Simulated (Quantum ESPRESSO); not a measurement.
SnAs: zone-centre phonons under several settings

```xyz
2
Lattice="0.0000 2.8405 2.8405 2.8405 0.0000 2.8405 2.8405 2.8405 0.0000" Properties=species:S:1:pos:R:3 pbc="T T T"
Sn    0.0000    0.0000    0.0000
As    2.8405    2.8405    2.8405
```

All runs used Quantum ESPRESSO 7.5; no spin polarisation.

```csv
level,potentials,k mesh (s: shifted),geometry,cutoff (eV),occupations,lowest optical mode without the field (cm⁻¹)
PBEsol,GBRV 1.5 PBEsol,8 × 8 × 8,relaxed cell,612,"cold, width 0.272 eV",95
PBE,GBRV 1.5 PBE,8 × 8 × 8,relaxed cell,612,"methfessel-paxton, width 0.136 eV",76
LDA,GBRV 1.5 LDA,8 × 8 × 8,relaxed cell,612,"cold, width 0.2 eV",98
AM05,PseudoDojo 0.4.1 SR PBE standard,5 × 5 × 5,given cell,1143,"cold, width 0.136 eV",?
```

Task: What stands in the row left open?

Result: Lowest optical mode without the field 98 cm⁻¹.

Caveats: some runs use coarse meshes; the cutoff lies well under what these potentials need, so the values aren't converged (some runs); the mesh is thin for the phonons of a metal (some runs).

For the row left open. Caveat: the k mesh is coarse (spacing up to 0.38 Å⁻¹), so the values aren't converged; the mesh is thin for the phonons of a metal.

The runs don't all hold the same shells in valence.

Wall-clock times: LDA phonon run, 4.8 min; PBEsol phonon run, 5.4 min; PBE phonon run, 5.8 min; AM05 phonon run, 13 min. They ran on one thread of Arm Neoverse V2. Each time covers all that its run computed. The hosts were shared with other jobs.
